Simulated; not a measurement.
# The series with 17 electrons, Cu¹²⁺ to Cf⁸¹⁺

The task here is to estimate one member of a computed series from the others.

Program: a radial shooting solver on a logarithmic mesh, Libxc functionals. Level of theory: Dirac Kohn-Sham, PBE, spin-unpolarised, spherical densities, point nucleus; open shells fill j = l - 1/2 first. These are calculated values, not measurements, unless marked.

## The atom as given

* electrons: 17
* ions: Cu¹²⁺, Ge¹⁵⁺, Br¹⁸⁺, Sr²¹⁺, Nb²⁴⁺, Ru²⁷⁺, Ag³⁰⁺, Sn³³⁺, I³⁶⁺, Ba³⁹⁺, Pr⁴²⁺, Sm⁴⁵⁺, Tb⁴⁸⁺, Er⁵¹⁺, Lu⁵⁴⁺, W⁵⁷⁺, Ir⁶⁰⁺, Hg⁶³⁺, Bi⁶⁶⁺, Rn⁶⁹⁺, Ac⁷²⁺, U⁷⁵⁺, Am⁷⁸⁺, Cf⁸¹⁺
* configuration: NIST ground configuration of each

Set-up of the first run:

The run's settings:

```text
Z 29
configuration [Ne] 3s2 3p5 4s0 3d0 4p0
relativity Dirac
functional pbe,pbe
spin unpolarised
j_filling energy
nucleus point
c 137.035999084
```

Among the steps run: Cu¹²⁺, [Ne] 3s2 3p5.

One of the session's tables, all rows but one given; the rest of the session is left out.

It belongs to the step «Cu¹²⁺, [Ne] 3s2 3p5». From the orbitals of this run (lengths in bohr):

```
level     <r>  outermost maximum (interpolated)  90 % within  nodes
3s1/2  0.6278                             0.576        0.918      2
3p1/2       ?                                 ?            ?      ?
3p3/2  0.6285                             0.569        0.936      1
3d3/2  0.5896                             0.487        0.916      0
3d5/2  0.5913                             0.488        0.918      0
4s1/2   1.290                              1.26         1.82      3
4p1/2   1.322                              1.29         1.88      2
4p3/2   1.330                              1.30         1.89      2
```

Estimate the missing values for 3p1/2.

The run gave: <r>: 0.6226; outermost maximum (interpolated): 0.564; 90 % within: 0.928; nodes: 1. In the column «<r>» it lies between 3d5/2 (0.5913) and 3s1/2 (0.6278).

Time and hardware: 24 timed runs behind this took 0.07 to 0.08 s of wall time each (median 0.07 s), on one thread (processor not recorded).
